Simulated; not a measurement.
**Sn: relaxation**

Aim: relax the structure. Runs: cell and atoms relaxed (PAW).

Computed with an electronic-structure code (DFT LDA, frozen-core PAW, scalar-relativistic unless said, unless a step's input says otherwise).

4 further runs of the same task are left out: 4 set aside as unsound or not needed.

**1. The structure to begin with**

Symmetry: Immm, No. 71, orthorhombic system. Conventional cell: a = 3.453 Å, b = 3.551 Å, c = 4.677 Å, α = 90.00°, β = 90.00°, γ = 90.00°. Sn (site symmetry mmm) is surrounded by 12 Sn at 3.41 to 3.55 Å.

As a file:

```
Sn
1.0
    -1.72654    1.77555    2.33834
     1.72654   -1.77555    2.33834
     1.72654    1.77555   -2.33834
Sn
1
Direct
  0.00000 0.00000 0.00000
```

Cartesian axes are those of the input's lattice vectors. The structure goes back to a database entry.

**2. Cell and atoms relaxed, PAW**

The input, input.yaml:

```yaml
crystal:
  lattice:
    - [-1.726539, 1.775547, 2.338342]
    - [1.726539, -1.775547, 2.338342]
    - [1.726539, 1.775547, -2.338342]
  atoms:
    - { symbol: Sn, position: [0.0, 0.0, 0.0] }
kpoints:
  mp_grid: { grid: [14, 14, 14] }
scf:
  occupations: { method: fermi_dirac, width: 0.1 }
hamiltonian:
  xc: lda
  pseudopotentials: { kind: paw }
relax:
  f_tol: 0.002
  max_steps: 80
  cell: {}
output:
  forces: true
  stress: true
```

Started as:

```console
$ dft run input.yaml --threads 2 --pin off --max-ram 6144MiB --backend cpu --events-out ev --progress --plain --runs-dir out
```

The log of the run:

```text
Engine: dft
Pseudopotentials: kind: paw
Pseudopotential: Sn, paw, valence charge 14, recommended cutoff 420 eV (normal), Sn.paw
Functional definition: SPW92
  exchange = slater_x
  correlation = pw_c
Crystal: 1 atoms, lattice volume = 28.673 Å³
Basis set: ecut = 420 eV, 547 PW (Γ)
Bands: 11, of which v1, the nominal top of the filled ones, is band 7 counted from 1 (6 counted from 0)
Symmetry: 8 space group operations
Space group: Immm (ITA 71), of the structure as read, at distance tolerance 3.1e-5 Å
k-points: 428 of 2744
Non-local potential: Sn, projectors of the file, l = 0: 2, l = 1: 2, l = 2: 2, l = 3: 2
PAW form: soft (Blöchl's): semilocal exchange-correlation on the pseudo side does not see the compensation charge
PAW frozen core: Sn, regenerated for the run's functional, and the local potential with it (the file was generated under x = pbe(κ = 0.804, μ = 0.2195149727645171), c = pbe(β = 0.06672455060314922))
PAW one-centre angular grid: Sn, 590 points (default); XC on 64 Gauss nodes
Initial density: superposition of atomic densities (neutral atoms: chi_scale 0, normalization atom), corrected by the library's trained network
Initial wavefunctions: pseudopotential atomic-orbital guess
Functional: x = slater, c = lda
SCF iter   1: F=—  HF=-5879.454504 eV  |F-HF|=—  |Δ(HF+E_count)|=         —  Δρ=6.83e-3  dr2=6.30e-3  ethr=1.77e-3  ⟨swp⟩=5.0  Hψ=27566  notcnv=0
preconditioner: auto → none  [metal: Δε(μ)=0.015 eV  Ē_g=22.744 eV  σ=0.100 eV  W_gap=0.04  n_scr=8 (ndim 8)  ℏωp=25.9 eV  f_vac=0.000  D(μ)=0.54/eV (n_scr^D=0)  sad-step TF]
SCF iter   2: F=—  HF=-5879.451938 eV  |F-HF|=—  |Δ(HF+E_count)|=   2.57e-3  Δρ=3.42e-3  dr2=1.79e-3  ethr=4.50e-5  ⟨swp⟩=1.8  Hψ=8751  notcnv=0
SCF iter   3: F=—  HF=-5879.451322 eV  |F-HF|=—  |Δ(HF+E_count)|=   6.16e-4  Δρ=2.88e-4  dr2=1.98e-5  ethr=1.28e-5  ⟨swp⟩=2.0  Hψ=7225  notcnv=0
SCF iter   4: F=—  HF=-5879.451317 eV  |F-HF|=—  |Δ(HF+E_count)|=   4.21e-6  Δρ=3.66e-5  dr2=5.01e-7  ethr=1.42e-7  ⟨swp⟩=2.0  Hψ=5517  notcnv=0
SCF iter   5: F=—  HF=-5879.451317 eV  |F-HF|=—  |Δ(HF+E_count)|=   8.07e-9  Δρ=3.06e-5  dr2=3.07e-7  ethr=3.58e-9  ⟨swp⟩=2.0  Hψ=7686  notcnv=0
SCF iter   6: F=-5879.451317 eV  HF=-5879.451317 eV  |F-HF|=7.69e-8  |Δ(HF+E_count)|=   1.66e-7  Δρ=1.34e-5  dr2=5.93e-8  ethr=7.14e-10  ⟨swp⟩=3.0  Hψ=17983  notcnv=0
SCF 1 converged in 6 iterations: F = -5879.451317 eV  dr2 = 5.93e-8
relax step   1: F+E_penalty+E_count = -5879.45131717 eV  Δ(F+E_penalty+E_count) = +0.000e0 eV  max|allowed force component| = 0.000e0 eV/Å  Δτ_max = 0.0000 Å  P = -4.686 GPa  Ω = 28.673 Å³  (6 SCF iters, dr2 threshold 1.00e-7 eV, accepted)
Crystal: 1 atoms, lattice volume = 25.767 Å³
Basis set: ecut = 420 eV, 519 PW (Γ)
Initial density: handed on by an earlier stage of this run
Initial wavefunctions: those handed on with the density
iter 1 solved again at ethr=4.50e-6 eV; its pass at ethr=3.10e-3 eV (dr2=6.30e-4 eV) is discarded
SCF iter   1: F=—  HF=-5879.497540 eV  |F-HF|=—  |Δ(HF+E_count)|=         —  Δρ=1.67e-3  dr2=6.73e-4  ethr=4.50e-6  ⟨swp⟩=2.1  Hψ=42416  notcnv=0
preconditioner: auto → none  [metal: Δε(μ)=0.010 eV  Ē_g=23.253 eV  σ=0.100 eV  W_gap=0.03  n_scr=8 (ndim 8)  ℏωp=27.4 eV  f_vac=0.000  D(μ)=0.53/eV (n_scr^D=0)]
SCF iter   2: F=—  HF=-5879.497352 eV  |F-HF|=—  |Δ(HF+E_count)|=   1.88e-4  Δρ=7.37e-4  dr2=7.38e-5  ethr=4.50e-6  ⟨swp⟩=2.5  Hψ=8220  notcnv=0
SCF iter   3: F=—  HF=-5879.497365 eV  |F-HF|=—  |Δ(HF+E_count)|=   1.25e-5  Δρ=2.00e-4  dr2=5.71e-6  ethr=5.27e-7  ⟨swp⟩=1.1  Hψ=4754  notcnv=0
SCF iter   4: F=-5879.497367 eV  HF=-5879.497367 eV  |F-HF|=1.69e-10  |Δ(HF+E_count)|=   2.54e-6  Δρ=9.62e-6  dr2=2.79e-8  ethr=7.14e-10  ⟨swp⟩=3.3  Hψ=18594  notcnv=0
SCF 2 converged in 4 iterations: F = -5879.497367 eV  dr2 = 2.79e-8
relax step   2: F+E_penalty+E_count = -5879.49736716 eV  Δ(F+E_penalty+E_count) = -4.605e-2 eV  max|allowed force component| = 0.000e0 eV/Å  Δτ_max = 0.0000 Å  P = +0.237 GPa  Ω = 25.767 Å³  energy of the carried Pulay correction = +4.591e-4 eV  (4 SCF iters, dr2 threshold 1.00e-7 eV, accepted)
Crystal: 1 atoms, lattice volume = 25.842 Å³
iter 1 solved again at ethr=1.30e-7 eV; its pass at ethr=3.10e-3 eV (dr2=1.82e-5 eV) is discarded
SCF iter   1: F=—  HF=-5879.498738 eV  |F-HF|=—  |Δ(HF+E_count)|=         —  Δρ=2.30e-4  dr2=1.66e-5  ethr=1.30e-7  ⟨swp⟩=2.7  Hψ=42846  notcnv=0
preconditioner: auto → none  [metal: Δε(μ)=0.012 eV  Ē_g=23.287 eV  σ=0.100 eV  W_gap=0.03  n_scr=8 (ndim 8)  ℏωp=27.3 eV  f_vac=0.000  D(μ)=0.50/eV (n_scr^D=0)]
SCF iter   2: F=—  HF=-5879.498734 eV  |F-HF|=—  |Δ(HF+E_count)|=   3.88e-6  Δρ=9.76e-5  dr2=2.66e-6  ethr=1.19e-7  ⟨swp⟩=1.0  Hψ=4709  notcnv=0
SCF iter   3: F=-5879.498733 eV  HF=-5879.498733 eV  |F-HF|=1.79e-9  |Δ(HF+E_count)|=   4.84e-7  Δρ=1.03e-5  dr2=1.76e-8  ethr=7.14e-10  ⟨swp⟩=3.6  Hψ=17897  notcnv=0
SCF 3 converged in 3 iterations: F = -5879.498733 eV  dr2 = 1.76e-8
relax step   3: F+E_penalty+E_count = -5879.49873347 eV  Δ(F+E_penalty+E_count) = -1.366e-3 eV  max|allowed force component| = 0.000e0 eV/Å  Δτ_max = 0.0000 Å  P = +0.022 GPa  Ω = 25.842 Å³  energy of the carried Pulay correction = +4.467e-4 eV  (3 SCF iters, dr2 threshold 1.00e-7 eV, accepted)
Crystal: 1 atoms, lattice volume = 25.786 Å³
Basis set: ecut = 420 eV, 507 PW (Γ)
iter 1 solved again at ethr=3.71e-6 eV; its pass at ethr=3.10e-3 eV (dr2=5.20e-4 eV) is discarded
SCF iter   1: F=—  HF=-5879.500914 eV  |F-HF|=—  |Δ(HF+E_count)|=         —  Δρ=1.36e-3  dr2=5.45e-4  ethr=3.71e-6  ⟨swp⟩=2.0  Hψ=45099  notcnv=0
preconditioner: auto → none  [metal: Δε(μ)=0.014 eV  Ē_g=23.331 eV  σ=0.100 eV  W_gap=0.03  n_scr=8 (ndim 8)  ℏωp=27.4 eV  f_vac=0.000  D(μ)=0.50/eV (n_scr^D=0)]
SCF iter   2: F=—  HF=-5879.500820 eV  |F-HF|=—  |Δ(HF+E_count)|=   9.38e-5  Δρ=6.26e-4  dr2=1.02e-4  ethr=3.71e-6  ⟨swp⟩=1.0  Hψ=4708  notcnv=0
SCF iter   3: F=—  HF=-5879.500808 eV  |F-HF|=—  |Δ(HF+E_count)|=   1.22e-5  Δρ=5.06e-5  dr2=4.72e-7  ethr=7.27e-7  ⟨swp⟩=1.0  Hψ=4713  notcnv=0
SCF iter   4: F=—  HF=-5879.500809 eV  |F-HF|=—  |Δ(HF+E_count)|=   8.26e-7  Δρ=1.66e-5  dr2=5.45e-8  ethr=7.14e-10  ⟨swp⟩=5.0  Hψ=16335  notcnv=0
SCF iter   5: F=-5879.500809 eV  HF=-5879.500809 eV  |F-HF|=5.82e-11  |Δ(HF+E_count)|=   2.01e-8  Δρ=1.49e-6  dr2=2.60e-10  ethr=3.89e-10  ⟨swp⟩=3.0  Hψ=17931  notcnv=0
SCF 4 converged in 5 iterations: F = -5879.500809 eV  dr2 = 2.60e-10
relax step   4: F+E_penalty+E_count = -5879.50080883 eV  Δ(F+E_penalty+E_count) = -2.075e-3 eV  max|allowed force component| = 0.000e0 eV/Å  Δτ_max = 0.0000 Å  P = -0.015 GPa  Ω = 25.786 Å³  energy of the carried Pulay correction = +4.585e-4 eV  (5 SCF iters, dr2 threshold 1.00e-7 eV, accepted)
Crystal: 1 atoms, lattice volume = 25.765 Å³
Basis set: ecut = 420 eV, 503 PW (Γ)
iter 1 solved again at ethr=6.24e-7 eV; its pass at ethr=3.10e-3 eV (dr2=8.73e-5 eV) is discarded
SCF iter   1: F=—  HF=-5879.502514 eV  |F-HF|=—  |Δ(HF+E_count)|=         —  Δρ=4.19e-4  dr2=6.39e-5  ethr=6.24e-7  ⟨swp⟩=2.7  Hψ=43566  notcnv=0
preconditioner: auto → none  [metal: Δε(μ)=0.046 eV  Ē_g=23.334 eV  σ=0.100 eV  W_gap=0.11  n_scr=8 (ndim 8)  ℏωp=27.4 eV  f_vac=0.000  D(μ)=0.45/eV (n_scr^D=0)]
SCF iter   2: F=—  HF=-5879.502499 eV  |F-HF|=—  |Δ(HF+E_count)|=   1.57e-5  Δρ=1.76e-4  dr2=9.94e-6  ethr=4.56e-7  ⟨swp⟩=1.0  Hψ=4708  notcnv=0
SCF iter   3: F=-5879.502497 eV  HF=-5879.502497 eV  |F-HF|=1.86e-10  |Δ(HF+E_count)|=   1.83e-6  Δρ=1.98e-5  dr2=6.44e-8  ethr=7.14e-10  ⟨swp⟩=3.6  Hψ=18105  notcnv=0
SCF 5 converged in 3 iterations: F = -5879.502497 eV  dr2 = 6.44e-8
relax step   5: F+E_penalty+E_count = -5879.50249674 eV  Δ(F+E_penalty+E_count) = -1.688e-3 eV  max|allowed force component| = 0.000e0 eV/Å  Δτ_max = 0.0000 Å  P = -0.002 GPa  Ω = 25.765 Å³  energy of the carried Pulay correction = +4.657e-4 eV  (3 SCF iters, dr2 threshold 1.00e-7 eV, accepted)
Crystal: 1 atoms, lattice volume = 25.741 Å³
iter 1 solved again at ethr=5.30e-7 eV; its pass at ethr=3.10e-3 eV (dr2=7.42e-5 eV) is discarded
SCF iter   1: F=—  HF=-5879.502300 eV  |F-HF|=—  |Δ(HF+E_count)|=         —  Δρ=4.05e-4  dr2=5.37e-5  ethr=5.30e-7  ⟨swp⟩=2.7  Hψ=43610  notcnv=0
preconditioner: auto → none  [metal: Δε(μ)=0.033 eV  Ē_g=23.330 eV  σ=0.100 eV  W_gap=0.08  n_scr=8 (ndim 8)  ℏωp=27.4 eV  f_vac=0.000  D(μ)=0.45/eV (n_scr^D=0)]
SCF iter   2: F=—  HF=-5879.502288 eV  |F-HF|=—  |Δ(HF+E_count)|=   1.17e-5  Δρ=1.77e-4  dr2=8.90e-6  ethr=3.83e-7  ⟨swp⟩=1.0  Hψ=4709  notcnv=0
SCF iter   3: F=-5879.502287 eV  HF=-5879.502287 eV  |F-HF|=8.62e-10  |Δ(HF+E_count)|=   1.34e-6  Δρ=1.78e-5  dr2=5.45e-8  ethr=7.14e-10  ⟨swp⟩=3.8  Hψ=18067  notcnv=0
SCF 6 converged in 3 iterations: F = -5879.502287 eV  dr2 = 5.45e-8
relax step   6: F+E_penalty+E_count = -5879.50228700 eV  Δ(F+E_penalty+E_count) = +2.097e-4 eV  max|allowed force component| = 0.000e0 eV/Å  Δτ_max = 0.0000 Å  P = +0.103 GPa  Ω = 25.741 Å³  energy of the carried Pulay correction = +4.700e-4 eV  (3 SCF iters, dr2 threshold 1.00e-7 eV, rejected (line search))
iter 1 solved again at ethr=1.76e-7 eV; its pass at ethr=3.10e-3 eV (dr2=2.47e-5 eV) is discarded
SCF iter   1: F=—  HF=-5879.502701 eV  |F-HF|=—  |Δ(HF+E_count)|=         —  Δρ=2.46e-4  dr2=2.13e-5  ethr=1.76e-7  ⟨swp⟩=2.3  Hψ=43502  notcnv=0
preconditioner: auto → none  [metal: Δε(μ)=0.068 eV  Ē_g=23.327 eV  σ=0.100 eV  W_gap=0.16  n_scr=8 (ndim 8)  ℏωp=27.4 eV  f_vac=0.000  D(μ)=0.44/eV (n_scr^D=0)]
SCF iter   2: F=—  HF=-5879.502695 eV  |F-HF|=—  |Δ(HF+E_count)|=   5.62e-6  Δρ=1.03e-4  dr2=3.35e-6  ethr=1.52e-7  ⟨swp⟩=1.0  Hψ=4708  notcnv=0
SCF iter   3: F=—  HF=-5879.502694 eV  |F-HF|=—  |Δ(HF+E_count)|=   1.01e-6  Δρ=1.00e-5  dr2=1.76e-8  ethr=2.40e-8  ⟨swp⟩=1.8  Hψ=5199  notcnv=0
SCF iter   4: F=—  HF=-5879.502695 eV  |F-HF|=—  |Δ(HF+E_count)|=   3.91e-7  Δρ=1.78e-6  dr2=5.87e-10  ethr=1.25e-10  ⟨swp⟩=2.6  Hψ=7965  notcnv=0
SCF iter   5: F=—  HF=-5879.502695 eV  |F-HF|=—  |Δ(HF+E_count)|=  3.18e-10  Δρ=2.50e-7  dr2=1.05e-11  ethr=4.20e-12  ⟨swp⟩=2.0  Hψ=7693  notcnv=0
SCF iter   6: F=-5879.502695 eV  HF=-5879.502695 eV  |F-HF|=2.73e-12  |Δ(HF+E_count)|=  2.73e-12  Δρ=3.69e-8  dr2=1.47e-13  ethr=1.00e-12  ⟨swp⟩=5.0  Hψ=16401  notcnv=0
SCF 7 converged in 6 iterations: F = -5879.502695 eV  dr2 = 1.47e-13
relax step   7: F+E_penalty+E_count = -5879.50269459 eV  Δ(F+E_penalty+E_count) = -1.978e-4 eV  max|allowed force component| = 0.000e0 eV/Å  Δτ_max = 0.0000 Å  P = +0.010 GPa  Ω = 25.767 Å³  energy of the carried Pulay correction = +4.654e-4 eV  (6 SCF iters, accepted)
Initial wavefunctions: pseudopotential atomic-orbital guess (no wavefunctions were taken with the density)
iter 1 solved again at ethr=2.61e-7 eV; its pass at ethr=3.10e-3 eV (dr2=3.66e-5 eV) is discarded
SCF iter   1: F=—  HF=-5879.502310 eV  |F-HF|=—  |Δ(HF+E_count)|=         —  Δρ=8.28e-5  dr2=2.49e-7  ethr=2.61e-7  ⟨swp⟩=2.6  Hψ=38937  notcnv=0
preconditioner: auto → none  [metal: Δε(μ)=0.068 eV  Ē_g=23.328 eV  σ=0.100 eV  W_gap=0.16  n_scr=8 (ndim 8)  ℏωp=27.4 eV  f_vac=0.000  D(μ)=0.44/eV (n_scr^D=0)]
SCF iter   2: F=—  HF=-5879.502311 eV  |F-HF|=—  |Δ(HF+E_count)|=   7.32e-7  Δρ=3.91e-5  dr2=5.39e-8  ethr=1.78e-9  ⟨swp⟩=2.0  Hψ=7541  notcnv=0
SCF iter   3: F=—  HF=-5879.502311 eV  |F-HF|=—  |Δ(HF+E_count)|=   5.96e-8  Δρ=6.77e-6  dr2=1.51e-9  ethr=3.85e-10  ⟨swp⟩=1.8  Hψ=5487  notcnv=0
SCF iter   4: F=—  HF=-5879.502311 eV  |F-HF|=—  |Δ(HF+E_count)|=   2.13e-9  Δρ=5.99e-7  dr2=3.30e-11  ethr=1.08e-11  ⟨swp⟩=2.1  Hψ=7261  notcnv=0
SCF iter   5: F=-5879.502311 eV  HF=-5879.502311 eV  |F-HF|=1.82e-12  |Δ(HF+E_count)|=  5.46e-12  Δρ=2.08e-8  dr2=6.80e-14  ethr=1.00e-12  ⟨swp⟩=5.1  Hψ=16427  notcnv=0
SCF 8 converged in 5 iterations: F = -5879.502311 eV  dr2 = 6.80e-14
relax step   8: F+E_penalty+E_count = -5879.50231091 eV  Δ(F+E_penalty+E_count) = +3.837e-4 eV  max|allowed force component| = 0.000e0 eV/Å  Δτ_max = 0.0000 Å  P = +0.005 GPa  Ω = 25.767 Å³  stress off target by 2.75e-2 GPa  SCF on the basis re-selected at this cell (its energy is not comparable with the rows above)  (5 SCF iters)
basis re-selected at this cell: Δ(F+E_penalty+E_count) = +3.837e-4 eV, ΔP = -0.005 GPa vs the last step (what re-selecting the basis moved, of the pressure what is left beyond the Pulay correction that the steps carried, after the strain that the cell walked since its last selection, with what the two solves' SCF thresholds leave and, on support functions, any second-order correction that the steps lacked; it is no measure of the basis error at this ecutwfc). This SCF's stress stands 2.75e-2 GPa from its target on what of the cell is left free (relax.cell.stress_tol is 5.00e-2 GPa) and its largest allowed force component is 0.00e0 eV/Å (relax.f_tol is 2.00e-3 eV/Å): within both
SCF converged after 5 iterations
Free energy (F): -5879.502311 eV
Harris-Foulkes:  -5879.502311 eV  (|F-HF|=1.82e-12)
Internal energy: -5879.487414 eV  (E = F + TS)
E sigma→0 (E₀):  -5879.494862 eV
Entropy (-TS):   -0.014897 eV (-14.897 meV/atom)
Fermi energy:    11.372482 eV
--- Per-component energies (eV) ---
  E_band       = -73.859800
  E_kinetic    = 187.940411
  E_local      = -791.757313  (includes V_loc(G=0)·N_el)
  E_nonlocal   = -28.345265
  E_hartree    = 505.048533
  E_xc         = -379.901059
  E_vxc        = -99.578265  (∫ρ·V_xc dr)
  E_paw        = -3993.074412  (= ΣΔE_a)
  E_vpaw       = -352.216428  (= ΣTr[D̂ρ^β])
  E_aug_tail   = -0.000000  (compensation charges beyond the density's cutoff)
  E_ewald      = -1379.823206
  E_core_change = 0.424898  (= ΣΔE_core)
  E_smearing   = -0.014897  (= −TS)
  E_closure    = -0.000000  (closes the sum)
  Σ components = -5879.502311   (vs F -5879.502311, Δ=0.00e0)
--- Forces (eV/Å), atoms counted from 1 ---
  atom   1  Sn     0.00000000     0.00000000     0.00000000
  max |Σ_I F_I| component: 7.89e-31 eV/Å
--- Stress (GPa, compression-positive) ---
       -0.012143       0.000000       0.000000
        0.000000       0.000532       0.000000
        0.000000       0.000000       0.027527
  P = ⅓ Tr σ = 0.0053 GPa (0.053 kbar)
--- Relaxed structure (7 steps of the walk, 6 accepted, 1 SCFs on fresh bases) ---
  F+E_penalty+E_count = -5879.50231091 eV   max|allowed force component| = 0.000e0 eV/Å   (the final SCF, on the basis selected at the relaxed cell)
  cell:  # Å, volume = 25.7667 Å³
    - [-1.7346850872781203, 1.7341786663656162, 2.1413317971968917]
    - [1.7346850872781203, -1.7341786663656162, 2.1413317971968917]
    - [1.7346850872781203, 1.7341786663656162, -2.1413317971968917]
  atoms:
    - { symbol: Sn, position: [0.0, 0.0, 0.0] }
```

Run time: 21 s. Hardware: 2 threads of Arm Neoverse V2, shared host; peak memory 0.42 GiB.

Relaxation path:

| step | energy from step 1 (eV/cell) | largest force component (eV/Å) | pressure (GPa) | volume (Å³) |
| --- | --- | --- | --- | --- |
| 1 | 0.0000 | 0.0000 | -4.69 | 28.67 |
| 2 | -0.0460 | 0.0000 | 0.24 | 25.77 |
| 3 | -0.0474 | 0.0000 | 0.02 | 25.84 |
| 4 | -0.0495 | 0.0000 | -0.02 | 25.79 |
| 5 | -0.0512 | 0.0000 | 0.00 | 25.76 |
| 6x | -0.0510 | 0.0000 | 0.10 | 25.74 |
| 7 | -0.0514 | 0.0000 | 0.01 | 25.77 |
| 8 | -0.0510 | 0.0000 | 0.01 | 25.77 |

Step 1 is the start. Step 8 repeats the geometry before on a plane-wave basis chosen anew for that cell, so the energy can jump there without any move; the table keeps such jumps. 1 step was tried and not accepted (marked x).

| input's cell | before | after | change |
| --- | --- | --- | --- |
| a (Å) | 3.406 | 3.256 | -4.4 % |
| b (Å) | 3.406 | 3.256 | -4.4 % |
| c (Å) | 3.406 | 3.256 | -4.4 % |
| α (°) | 119.08 | 115.62 | -3.47° |
| β (°) | 117.16 | 115.64 | -1.53° |
| γ (°) | 93.29 | 97.76 | +4.47° |
| volume (Å³/atom) | 28.67 | 25.77 | -10.1 % |

**3. Results**

```
quantity                                                                        value
    cell  a = 3.256 Å, b = 3.256 Å, c = 3.256 Å, α = 115.62°, β = 115.64°, γ = 97.76°
  volume                                                               25.767 Å³/atom
```

**Reading.** The volume changes by -10.1 %. Cautions: frozen-core PAW files fitted under PBE, their cores solved anew for the functional of the run.
